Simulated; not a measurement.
# CsBi: from a guess to a relaxed structure

The task: take a trial cell of CsBi to zero force and stress.

Program: an electronic-structure code. Level of theory: DFT PBE, scalar-relativistic, plane waves, PAW. These are calculated values, not measurements.

## (1) The starting structure

Symmetry: Pm-3m, No. 221, cubic system. Conventional cell: a = 4.471 Å, b = 4.471 Å, c = 4.471 Å, α = 90.00°, β = 90.00°, γ = 90.00°. Around Cs (site symmetry m-3m) lie 8 Bi at 3.87 Å. Bi (site symmetry m-3m) has 8 Cs at 3.87 Å as nearest neighbours.

Coordinates:

```
Cs Bi
1.0
     4.47145    0.00000    0.00000
     0.00000    4.47145    0.00000
     0.00000    0.00000    4.47145
Cs Bi
1 1
Direct
  0.00000 0.00000 0.00000
  0.50000 0.50000 0.50000
```

The cell is invented: species swapped into a database cell of ScCo (Pm-3m, No. 221), with Bi on the Sc sites and Cs on the Co sites. Its size is a rough estimate.

## (2) Probe: one point on a coarse mesh

Contents of input.yaml:

```yaml
crystal:
  lattice:
    - [4.47144689, 0.0, 0.0]
    - [0.0, 4.47144689, 0.0]
    - [0.0, 0.0, 4.47144689]
  atoms:
    - { symbol: Cs, position: [0.0, 0.0, 0.0] }
    - { symbol: Bi, position: [0.5, 0.5, 0.5] }
basis:
  ecutwfc: 420
kpoints:
  mp_grid: { grid: [4, 4, 4] }
hamiltonian:
  xc: pbe
scf:
  occupations: { method: gaussian, width: 0.1 }
  lower_state_search: "off"
output:
  forces: true
  stress: true
  eigenvalues: true
```

Started as:

```sh
$ dft run input.yaml --threads 1 --pin off --max-ram 2048MiB --backend cpu --events-out ev --progress --plain --runs-dir out
```

Log, cut to the lines that bear on the results:

```text
Warning: RAYON_NUM_THREADS=1 ignored (pool sized by the plan → 1); use --threads N
[...]
Pseudopotentials: kind: paw
Pseudopotential: Cs, paw, valence charge 9, recommended cutoff 420 eV (normal), Cs.paw
Pseudopotential: Bi, paw, valence charge 15, recommended cutoff 420 eV (normal), Bi.paw
Functional definition: PBE
[...]
Crystal: 2 atoms, lattice volume = 89.401 Å³
Basis set: ecut = 420 eV, 1743 PW (Γ), exchange–correlation on 60×60×60 points (8 copies of the dense FFT grid, shifted against one another)
Bands: 16, of which v1, the nominal top of the filled ones, is band 12 counted from 1 (11 counted from 0)
Symmetry: 48 space group operations
Space group: Pm-3m (ITA 221), of the structure as read, at distance tolerance 4.5e-5 Å
k-points: 10 of 64
[...]
SCF iter   1: F=—  HF=-18067.276684 eV  |F-HF|=—  |Δ(HF+E_count)|=         —  Δρ=5.65e-4  dr2=2.51e-4  ethr=1.77e-3  ⟨swp⟩=6.4  Hψ=925  notcnv=0
[...]
SCF iter   6: F=-18067.276674 eV  HF=-18067.276674 eV  |F-HF|=3.53e-10  |Δ(HF+E_count)|=   1.19e-8  Δρ=5.91e-7  dr2=4.60e-10  ethr=1.78e-10  ⟨swp⟩=4.0  Hψ=650  notcnv=0
[...]
SCF converged after 6 iterations
Free energy (F): -18067.276674 eV
[...]
E sigma→0 (E₀):  -18067.269949 eV
Entropy (-TS):   -0.013451 eV (-6.725 meV/atom)
Fermi energy:    6.420849 eV
[...]
--- Forces (eV/Å), atoms counted from 1 ---
  atom   1  Cs    -0.00000000     0.00000000     0.00000000
  atom   2  Bi     0.00000000    -0.00000000    -0.00000000
[...]
--- Stress (GPa, compression-positive) ---
        0.770754       0.000000       0.000000
        0.000000       0.770754       0.000000
        0.000000       0.000000       0.770754
  P = ⅓ Tr σ = 0.7708 GPa (7.708 kbar)
--- Band table (eV; the first three rows and the last of 10) ---
  k-point 0: bands = ["-15.5946", "-15.5946", "-15.5946", "-15.5882", "-15.5882", "-15.0140", "-3.5742", "-1.7476", "-1.7476", "-1.7476", "7.4566", "7.4566", "7.4566", "9.0620", "9.0620", "9.6386"]
[...]
```

Run time: 1.2 s. Hardware: 1 thread of Arm Neoverse V1, shared host; peak memory 0.31 GiB.

Read-out: pressure 0.8 GPa, largest force 0.00 eV/Å, gap on this mesh none (metal). The relaxation goes to the converged mesh at once.

## (3) Final relaxation

Edit input.yaml of step 2 so:

```diff
@@ -11,3 +11,3 @@
 kpoints:
-  mp_grid: { grid: [4, 4, 4] }
+  mp_grid: { grid: [12, 12, 12] }
 hamiltonian:
@@ -16,3 +16,2 @@
   occupations: { method: gaussian, width: 0.1 }
-  lower_state_search: "off"
 output:
@@ -21 +20,10 @@
   eigenvalues: true
+  write_density: true
+  write_potential: true
+  elf: true
+  volumetric_format: npy
+relax:
+  adjacent_minimum: "off"
+  f_tol: 0.01
+  max_steps: 80
+  cell: { stress_tol: 0.05 }
```

Started as:

```sh
$ dft run input.yaml --threads 1 --pin off --max-ram 2048MiB --backend cpu --events-out ev --progress --plain --runs-dir out
```

Log:

```text
Warning: RAYON_NUM_THREADS=1 ignored (pool sized by the plan → 1); use --threads N
Engine: dft, aarch64-unknown-linux-gnu
[... 4 set-up lines as earlier in the session ...]
  parameter kappa = 0.804
  parameter beta = 0.06672455060314922
  exchange = pbe_x(kappa = kappa, mu = beta*pi^2/3)
  correlation = pbe_c(beta = beta)
Crystal: 2 atoms, lattice volume = 89.401 Å³
Basis set: ecut = 420 eV, 1743 PW (Γ), exchange–correlation on 60×60×60 points (8 copies of the dense FFT grid, shifted against one another)
Bands: 16, of which v1, the nominal top of the filled ones, is band 12 counted from 1 (11 counted from 0)
[... 2 set-up lines as earlier in the session ...]
k-points: 84 of 1728
Non-local potential: Cs, projectors of the file, l = 0: 3, l = 1: 2, l = 2: 2, l = 3: 2
Non-local potential: Bi, projectors of the file, l = 0: 2, l = 1: 2, l = 2: 2, l = 3: 2
PAW form: soft (Blöchl's): semilocal exchange-correlation on the pseudo side does not see the compensation charge
PAW one-centre angular grid: Cs, 194 points (default); XC on 64 Gauss nodes
PAW one-centre angular grid: Bi, 590 points (default); XC on 64 Gauss nodes
Initial density: superposition of atomic densities (neutral atoms: chi_scale 0, normalization atom), corrected by the library's trained network
Initial wavefunctions: pseudopotential atomic-orbital guess
Functional: x = pbe(κ = 0.804, μ = 0.2195149727645171), c = pbe(β = 0.06672455060314922)
SCF iter   1: F=—  HF=-18067.230936 eV  |F-HF|=—  |Δ(HF+E_count)|=         —  Δρ=6.92e-4  dr2=7.16e-4  ethr=1.77e-3  ⟨swp⟩=6.0  Hψ=7526  notcnv=0
preconditioner: auto → Kerker (q_TF=auto, 2.191 Å⁻¹)  [metal: Δε(μ)=0.008 eV  Ē_g=9.587 eV  σ=0.100 eV  W_gap=0.04  n_scr=18 (ndim 8)  ℏωp=13.6 eV  f_vac=0.000  D(μ)=2.69/eV (n_scr^D=18)]
SCF iter   2: F=—  HF=-18067.230516 eV  |F-HF|=—  |Δ(HF+E_count)|=   4.20e-4  Δρ=3.56e-4  dr2=1.13e-4  ethr=2.98e-6  ⟨swp⟩=2.0  Hψ=3008  notcnv=0
SCF iter   3: F=—  HF=-18067.230622 eV  |F-HF|=—  |Δ(HF+E_count)|=   1.06e-4  Δρ=1.83e-4  dr2=4.72e-5  ethr=4.70e-7  ⟨swp⟩=2.9  Hψ=2359  notcnv=0
SCF iter   4: F=—  HF=-18067.230666 eV  |F-HF|=—  |Δ(HF+E_count)|=   4.37e-5  Δρ=5.77e-5  dr2=6.13e-6  ethr=1.97e-7  ⟨swp⟩=2.1  Hψ=1882  notcnv=0
SCF iter   5: F=—  HF=-18067.230665 eV  |F-HF|=—  |Δ(HF+E_count)|=   1.52e-6  Δρ=1.63e-5  dr2=2.88e-7  ethr=2.56e-8  ⟨swp⟩=2.9  Hψ=2454  notcnv=0
SCF iter   6: F=-18067.230665 eV  HF=-18067.230665 eV  |F-HF|=5.61e-9  |Δ(HF+E_count)|=   3.38e-7  Δρ=2.91e-6  dr2=1.05e-8  ethr=4.17e-10  ⟨swp⟩=11.7  Hψ=10889  notcnv=0
SCF 1 converged in 6 iterations: F = -18067.230665 eV  dr2 = 1.05e-8
relax step   1: F+E_penalty+E_count = -18067.23066489 eV  Δ(F+E_penalty+E_count) = +0.000e0 eV  max|allowed force component| = 6.676e-29 eV/Å  Δτ_max = 0.0000 Å  P = +0.984 GPa  Ω = 89.401 Å³  (6 SCF iters, dr2 threshold 1.00e-7 eV, accepted)
Crystal: 2 atoms, lattice volume = 91.856 Å³
Basis set: ecut = 420 eV, 1791 PW (Γ), exchange–correlation on 60×60×60 points (8 copies of the dense FFT grid, shifted against one another)
Initial density: handed on by an earlier stage of this run
Initial wavefunctions: those handed on with the density
iter 1 solved again at ethr=1.33e-6 eV; its pass at ethr=3.10e-3 eV (dr2=3.19e-4 eV) is discarded
SCF iter   1: F=—  HF=-18067.242325 eV  |F-HF|=—  |Δ(HF+E_count)|=         —  Δρ=4.45e-4  dr2=4.66e-4  ethr=1.33e-6  ⟨swp⟩=3.1  Hψ=10788  notcnv=0
preconditioner: auto → Kerker (q_TF=auto, 2.181 Å⁻¹)  [metal: Δε(μ)=0.024 eV  Ē_g=9.545 eV  σ=0.100 eV  W_gap=0.13  n_scr=18 (ndim 8)  ℏωp=13.4 eV  f_vac=0.000  D(μ)=2.79/eV (n_scr^D=18)]
SCF iter   2: F=—  HF=-18067.242221 eV  |F-HF|=—  |Δ(HF+E_count)|=   1.04e-4  Δρ=2.79e-4  dr2=1.87e-4  ethr=1.33e-6  ⟨swp⟩=1.9  Hψ=1537  notcnv=0
SCF iter   3: F=—  HF=-18067.242169 eV  |F-HF|=—  |Δ(HF+E_count)|=   5.24e-5  Δρ=4.65e-5  dr2=6.71e-6  ethr=7.78e-7  ⟨swp⟩=2.4  Hψ=2028  notcnv=0
SCF iter   4: F=—  HF=-18067.242167 eV  |F-HF|=—  |Δ(HF+E_count)|=   1.87e-6  Δρ=1.84e-5  dr2=6.06e-7  ethr=2.79e-8  ⟨swp⟩=2.6  Hψ=2153  notcnv=0
SCF iter   5: F=-18067.242167 eV  HF=-18067.242167 eV  |F-HF|=1.23e-8  |Δ(HF+E_count)|=   4.48e-8  Δρ=4.05e-6  dr2=2.12e-8  ethr=8.33e-10  ⟨swp⟩=11.4  Hψ=10761  notcnv=0
SCF 2 converged in 5 iterations: F = -18067.242167 eV  dr2 = 2.12e-8
relax step   2: F+E_penalty+E_count = -18067.24216671 eV  Δ(F+E_penalty+E_count) = -1.150e-2 eV  max|allowed force component| = 1.473e-29 eV/Å  Δτ_max = 0.0000 Å  P = +0.549 GPa  Ω = 91.856 Å³  energy of the carried Pulay correction = -1.609e-4 eV  (5 SCF iters, dr2 threshold 2.00e-7 eV, accepted)
Crystal: 2 atoms, lattice volume = 95.160 Å³
Basis set: ecut = 420 eV, 1863 PW (Γ), exchange–correlation on 60×60×60 points (8 copies of the dense FFT grid, shifted against one another)
iter 1 solved again at ethr=2.57e-6 eV; its pass at ethr=3.10e-3 eV (dr2=6.16e-4 eV) is discarded
SCF iter   1: F=—  HF=-18067.248353 eV  |F-HF|=—  |Δ(HF+E_count)|=         —  Δρ=5.85e-4  dr2=8.81e-4  ethr=2.57e-6  ⟨swp⟩=3.0  Hψ=10817  notcnv=0
preconditioner: auto → Kerker (q_TF=auto, 2.169 Å⁻¹)  [metal: Δε(μ)=0.002 eV  Ē_g=9.496 eV  σ=0.100 eV  W_gap=0.01  n_scr=18 (ndim 8)  ℏωp=13.2 eV  f_vac=0.000  D(μ)=2.92/eV (n_scr^D=18)]
SCF iter   2: F=—  HF=-18067.248160 eV  |F-HF|=—  |Δ(HF+E_count)|=   1.93e-4  Δρ=3.68e-4  dr2=3.58e-4  ethr=2.57e-6  ⟨swp⟩=1.9  Hψ=1509  notcnv=0
SCF iter   3: F=—  HF=-18067.248026 eV  |F-HF|=—  |Δ(HF+E_count)|=   1.33e-4  Δρ=6.51e-5  dr2=1.41e-5  ethr=1.49e-6  ⟨swp⟩=2.0  Hψ=1725  notcnv=0
SCF iter   4: F=—  HF=-18067.248035 eV  |F-HF|=—  |Δ(HF+E_count)|=   8.87e-6  Δρ=2.76e-5  dr2=1.40e-6  ethr=5.89e-8  ⟨swp⟩=2.6  Hψ=2192  notcnv=0
SCF iter   5: F=-18067.248035 eV  HF=-18067.248035 eV  |F-HF|=2.83e-8  |Δ(HF+E_count)|=   8.92e-8  Δρ=5.82e-6  dr2=4.55e-8  ethr=8.33e-10  ⟨swp⟩=11.8  Hψ=11280  notcnv=0
SCF 3 converged in 5 iterations: F = -18067.248035 eV  dr2 = 4.55e-8
relax step   3: F+E_penalty+E_count = -18067.24803527 eV  Δ(F+E_penalty+E_count) = -5.869e-3 eV  max|allowed force component| = 3.573e-29 eV/Å  Δτ_max = 0.0000 Å  P = +0.056 GPa  Ω = 95.160 Å³  energy of the carried Pulay correction = -3.708e-4 eV  (5 SCF iters, dr2 threshold 2.00e-7 eV, accepted)
Crystal: 2 atoms, lattice volume = 95.551 Å³
iter 1 solved again at ethr=3.72e-8 eV; its pass at ethr=3.10e-3 eV (dr2=8.92e-6 eV) is discarded
SCF iter   1: F=—  HF=-18067.248068 eV  |F-HF|=—  |Δ(HF+E_count)|=         —  Δρ=6.91e-5  dr2=1.27e-5  ethr=3.72e-8  ⟨swp⟩=3.1  Hψ=9745  notcnv=0
preconditioner: auto → Kerker (q_TF=auto, 2.167 Å⁻¹)  [metal: Δε(μ)=0.002 eV  Ē_g=9.487 eV  σ=0.100 eV  W_gap=0.01  n_scr=18 (ndim 8)  ℏωp=13.2 eV  f_vac=0.000  D(μ)=2.93/eV (n_scr^D=18)]
SCF iter   2: F=—  HF=-18067.248087 eV  |F-HF|=—  |Δ(HF+E_count)|=   1.95e-5  Δρ=4.32e-5  dr2=5.22e-6  ethr=3.72e-8  ⟨swp⟩=1.9  Hψ=1506  notcnv=0
SCF iter   3: F=—  HF=-18067.248084 eV  |F-HF|=—  |Δ(HF+E_count)|=   3.26e-6  Δρ=7.91e-6  dr2=2.25e-7  ethr=2.17e-8  ⟨swp⟩=2.0  Hψ=1725  notcnv=0
SCF iter   4: F=—  HF=-18067.248084 eV  |F-HF|=—  |Δ(HF+E_count)|=   6.77e-8  Δρ=3.47e-6  dr2=2.34e-8  ethr=9.37e-10  ⟨swp⟩=2.6  Hψ=2093  notcnv=0
SCF iter   5: F=-18067.248084 eV  HF=-18067.248084 eV  |F-HF|=4.98e-10  |Δ(HF+E_count)|=   1.43e-9  Δρ=7.18e-7  dr2=5.60e-10  ethr=3.28e-11  ⟨swp⟩=8.7  Hψ=8838  notcnv=0
SCF 4 converged in 5 iterations: F = -18067.248084 eV  dr2 = 5.60e-10
relax step   4: F+E_penalty+E_count = -18067.24808403 eV  Δ(F+E_penalty+E_count) = -4.875e-5 eV  max|allowed force component| = 6.508e-30 eV/Å  Δτ_max = 0.0000 Å  P = +0.004 GPa  Ω = 95.551 Å³  energy of the carried Pulay correction = -3.951e-4 eV  (5 SCF iters, dr2 threshold 7.88e-9 eV, accepted)
Basis set: ecut = 420 eV, 1863 PW (Γ), exchange–correlation on 64×64×64 points (8 copies of the dense FFT grid, shifted against one another)
Initial wavefunctions: pseudopotential atomic-orbital guess (no wavefunctions were taken with the density)
iter 1 solved again at ethr=4.49e-7 eV; its pass at ethr=3.10e-3 eV (dr2=1.08e-4 eV) is discarded
SCF iter   1: F=—  HF=-18067.247101 eV  |F-HF|=—  |Δ(HF+E_count)|=         —  Δρ=2.52e-4  dr2=1.74e-6  ethr=4.49e-7  ⟨swp⟩=3.3  Hψ=11306  notcnv=0
preconditioner: auto → Kerker (q_TF=auto, 2.167 Å⁻¹)  [metal: Δε(μ)=0.002 eV  Ē_g=9.488 eV  σ=0.100 eV  W_gap=0.01  n_scr=18 (ndim 8)  ℏωp=13.2 eV  f_vac=0.000  D(μ)=2.93/eV (n_scr^D=18)]
SCF iter   2: F=—  HF=-18067.248085 eV  |F-HF|=—  |Δ(HF+E_count)|=   9.84e-4  Δρ=1.27e-4  dr2=4.02e-7  ethr=7.24e-9  ⟨swp⟩=2.0  Hψ=2201  notcnv=0
SCF iter   3: F=—  HF=-18067.248424 eV  |F-HF|=—  |Δ(HF+E_count)|=   3.39e-4  Δρ=8.72e-6  dr2=5.12e-9  ethr=1.67e-9  ⟨swp⟩=2.0  Hψ=1853  notcnv=0
SCF iter   4: F=—  HF=-18067.248425 eV  |F-HF|=—  |Δ(HF+E_count)|=   1.44e-6  Δρ=7.63e-7  dr2=5.90e-10  ethr=2.13e-11  ⟨swp⟩=2.1  Hψ=2347  notcnv=0
SCF iter   5: F=—  HF=-18067.248425 eV  |F-HF|=—  |Δ(HF+E_count)|=   3.30e-9  Δρ=2.26e-7  dr2=1.33e-10  ethr=2.46e-12  ⟨swp⟩=2.1  Hψ=1569  notcnv=0
SCF iter   6: F=—  HF=-18067.248425 eV  |F-HF|=—  |Δ(HF+E_count)|=  1.09e-11  Δρ=1.10e-7  dr2=2.26e-11  ethr=1.00e-12  ⟨swp⟩=1.9  Hψ=1492  notcnv=0
SCF iter   7: F=-18067.248425 eV  HF=-18067.248425 eV  |F-HF|=0.00e0  |Δ(HF+E_count)|=  1.09e-11  Δρ=1.87e-8  dr2=5.72e-13  ethr=1.00e-12  ⟨swp⟩=6.0  Hψ=6105  notcnv=0
SCF 5 converged in 7 iterations: F = -18067.248425 eV  dr2 = 5.72e-13
relax step   5: F+E_penalty+E_count = -18067.24842523 eV  Δ(F+E_penalty+E_count) = -3.412e-4 eV  max|allowed force component| = 2.736e-29 eV/Å  Δτ_max = 0.0000 Å  P = +0.001 GPa  Ω = 95.551 Å³  stress off target by 1.18e-3 GPa  SCF on the basis re-selected at this cell (its energy is not comparable with the rows above)  (7 SCF iters)
basis re-selected at this cell: Δ(F+E_penalty+E_count) = -3.412e-4 eV, ΔP = -0.003 GPa vs the last step (what re-selecting the basis moved, of the pressure what is left beyond the Pulay correction that the steps carried, after the strain that the cell walked since its last selection, with what the two solves' SCF thresholds leave and, on support functions, any second-order correction that the steps lacked; it is no measure of the basis error at this ecutwfc). The dense FFT grid was sized anew with the basis: this SCF ran on 32×32×32 points, the steps before it on 30×30×30, so part of this shift can come from that change (see relax.cell in the input reference). This SCF's stress stands 1.18e-3 GPa from its target on what of the cell is left free (relax.cell.stress_tol is 5.00e-2 GPa) and its largest allowed force component is 2.74e-29 eV/Å (relax.f_tol is 1.00e-2 eV/Å): within both
SCF converged after 7 iterations
Free energy (F): -18067.248425 eV
Harris-Foulkes:  -18067.248425 eV  (|F-HF|=0.00e0)
Internal energy: -18067.233786 eV  (E = F + TS)
E sigma→0 (E₀):  -18067.241106 eV
Entropy (-TS):   -0.014639 eV (-7.319 meV/atom)
Fermi energy:    5.982101 eV
--- Per-component energies (eV) ---
  E_band       = -196.274251
  E_kinetic    = 444.469992
  E_local      = -2022.221242  (includes V_loc(G=0)·N_el)
  E_nonlocal   = 588.938154
  E_hartree    = 684.394519
  E_xc         = -324.344386
  E_vxc        = -269.112367  (∫ρ·V_xc dr)
  E_paw        = -15730.156761  (= ΣΔE_a)
  E_vpaw       = -307.137378  (= ΣTr[D̂ρ^β])
  E_aug_tail   = -0.000438  (compensation charges beyond the density's cutoff)
  E_ewald      = -1708.313625
  E_smearing   = -0.014639  (= −TS)
  E_closure    = -0.000000  (closes the sum)
  Σ components = -18067.248425   (vs F -18067.248425, Δ=0.00e0)
--- Forces (eV/Å), atoms counted from 1 ---
  atom   1  Cs     0.00000000    -0.00000000    -0.00000000
  atom   2  Bi     0.00000000     0.00000000     0.00000000
  max |Σ_I F_I| component: 5.47e-29 eV/Å
--- Stress (GPa, compression-positive) ---
        0.001177       0.000000       0.000000
        0.000000       0.001177      -0.000000
        0.000000      -0.000000       0.001177
  P = ⅓ Tr σ = 0.0012 GPa (0.012 kbar)
--- Band table (eV; the first three rows and the last of 84) ---
  k-point 0: bands = ["-16.2254", "-16.2254", "-16.2254", "-16.2184", "-16.2184", "-15.7082", "-4.1338", "-2.4539", "-2.4539", "-2.4539", "6.6981", "6.6981", "6.6981", "8.4958", "8.4958", "8.6622"]
  k-point 1: bands = ["-16.2255", "-16.2255", "-16.2253", "-16.2184", "-16.2179", "-15.7065", "-4.1482", "-2.4494", "-2.4494", "-2.4436", "6.3152", "6.6769", "6.6769", "8.5349", "8.6656", "9.0572"]
  k-point 2: bands = ["-16.2259", "-16.2259", "-16.2253", "-16.2184", "-16.2165", "-15.7017", "-4.1882", "-2.4369", "-2.4369", "-2.4129", "5.6301", "6.6183", "6.6183", "8.6503", "9.0312", "9.9000"]
  k-point 83: bands = ["-16.2294", "-16.2294", "-16.2294", "-16.2068", "-16.2068", "-15.6362", "-3.5960", "-2.7192", "-2.7192", "-2.7192", "4.4915", "4.4915", "4.4915", "11.6722", "11.6722", "11.6722"]
--- Relaxed structure (4 steps of the walk, 4 accepted, 1 SCFs on fresh bases) ---
  F+E_penalty+E_count = -18067.24842523 eV   max|allowed force component| = 2.736e-29 eV/Å   (the final SCF, on the basis selected at the relaxed cell)
  cell:  # Å, volume = 95.5508 Å³
    - [4.571704480442169, -4.493836536903551e-34, -3.851859888774472e-34]
    - [-7.061743129419865e-34, 4.571704480442169, 0.0]
    - [-3.851859888774472e-34, 0.0, 4.571704480442169]
  atoms:
    - { symbol: Cs, position: [5.742898564154847e-35, -5.832631354499694e-36, -2.6919837023017785e-36] }
    - { symbol: Bi, position: [0.5, 0.5, 0.5] }
```

Wall time 40 s (1 thread of Arm Neoverse V1, shared host); peak memory 0.44 GiB.

Step by step:

| step | energy from step 1 (eV/cell) | largest force component (eV/Å) | pressure (GPa) | volume (Å³) |
| --- | --- | --- | --- | --- |
| 1 | 0.0000 | 0.0000 | 0.98 | 89.40 |
| 2 | -0.0115 | 0.0000 | 0.55 | 91.86 |
| 3 | -0.0174 | 0.0000 | 0.06 | 95.16 |
| 4 | -0.0174 | 0.0000 | 0.00 | 95.55 |
| 5 | -0.0178 | 0.0000 | 0.00 | 95.55 |

Step 1 is the start. Step 5 repeats the geometry before it on a plane-wave basis chosen anew for that cell, so its energy need not be comparable with the rows above.

|  | before | after | change |
| --- | --- | --- | --- |
| a (Å) | 4.471 | 4.572 | +2.2 % |
| b (Å) | 4.471 | 4.572 | +2.2 % |
| c (Å) | 4.471 | 4.572 | +2.2 % |
| volume (Å³/atom) | 44.70 | 47.78 | +6.9 % |
| shortest distance (Å) | 3.872 | 3.959 | +2.2 % |
| space group (0.01 Å) | Pm-3m | Pm-3m | same |

Forces and stress were held to the start's 48 operations: a distortion of lower symmetry was not tested.

Density in a lattice plane of the grid's cell (edges 4.57 and 4.57 Å, at 0.500 of the third edge), which holds Bi.

Values in e/Å³, 12 rows by 12 columns:
```
0.02 0.02 0.02 0.03 0.05 0.06 0.07 0.06 0.05 0.03 0.02 0.02
0.02 0.02 0.03 0.06 0.09 0.13 0.14 0.13 0.09 0.06 0.03 0.02
0.03 0.03 0.06 0.11 0.20 0.35 0.42 0.35 0.20 0.11 0.06 0.03
0.04 0.05 0.09 0.20 0.53 1.39 2.07 1.39 0.53 0.20 0.09 0.05
0.05 0.06 0.13 0.35 1.39 4.27 5.76 4.27 1.39 0.35 0.13 0.06
0.05 0.07 0.14 0.42 2.07 5.76 7.64 5.76 2.07 0.42 0.14 0.07
0.05 0.06 0.13 0.35 1.39 4.27 5.76 4.27 1.39 0.35 0.13 0.06
0.04 0.05 0.09 0.20 0.53 1.39 2.07 1.39 0.53 0.20 0.09 0.05
0.03 0.03 0.06 0.11 0.20 0.35 0.42 0.35 0.20 0.11 0.06 0.03
0.02 0.02 0.03 0.06 0.09 0.13 0.14 0.13 0.09 0.06 0.03 0.02
0.02 0.02 0.02 0.03 0.05 0.06 0.07 0.06 0.05 0.03 0.02 0.02
0.02 0.02 0.02 0.03 0.04 0.05 0.05 0.05 0.04 0.03 0.02 0.02
```
Columns run along the first of these edges and rows up along the second, over one cell in 12 and 12 even steps from the bottom left corner. Atoms in the plane (fractional): Bi at (0.50, 0.50).

ELF in the same plane.

Ten even steps from ' ' (0.01) to '@' (0.52):
```
          ..::--==++**********++==--::..        
        ..::--==**##%%%%%%%%%%##**==--::..      
      ..::--++##%%@@@@@@@@@@@@@@%%##++--::..    
    ..::==**##%%@@@@@@@@@@@@@@@@@@%%##**==::..  
....::==**%%@@@@@@@@%%%%%%%%%%@@@@@@@@%%**==::..
::--==**%%@@@@@@%%%%%%%%%%%%%%%%%%@@@@@@%%**==--
====**##@@@@@@%%%%%%%%##**##%%%%%%%%@@@@@@##**==
++++##%%@@@@%%%%%%##++------++##%%%%%%@@@@%%##++
++**##@@@@@@%%%%##++::......::++##%%%%@@@@@@##**
++**%%@@@@@@%%%%##==::::--::::==##%%%%@@@@@@%%**
++**##@@@@@@%%%%##++::......::++##%%%%@@@@@@##**
++++##%%@@@@%%%%%%##++------++##%%%%%%@@@@%%##++
====**##@@@@@@%%%%%%%%##**##%%%%%%%%@@@@@@##**==
::--==**%%@@@@@@%%%%%%%%%%%%%%%%%%@@@@@@%%**==--
....::==**%%@@@@@@@@%%%%%%%%%%@@@@@@@@%%**==::..
    ..::==**##%%@@@@@@@@@@@@@@@@@@%%##**==::..  
      ..::--++##%%@@@@@@@@@@@@@@%%##++--::..    
        ..::--==**##%%%%%%%%%%##**==--::..      
          ..::--==++**********++==--::..        
            ..::--==++++++++++==--::..          
```
Columns run along the first of these edges and rows up along the second, over one cell in 24 and 20 even steps from the bottom left corner. Atoms in the plane (fractional): Bi at (0.50, 0.50).

Both are smooth fields of the valence electrons: close to the nuclei they are not physical.

Outside the cores ELF peaks at 0.52 beside Bi, off the lines to its neighbours, 1.5 Å from Bi.

(Part 1 of 2 ends here.)
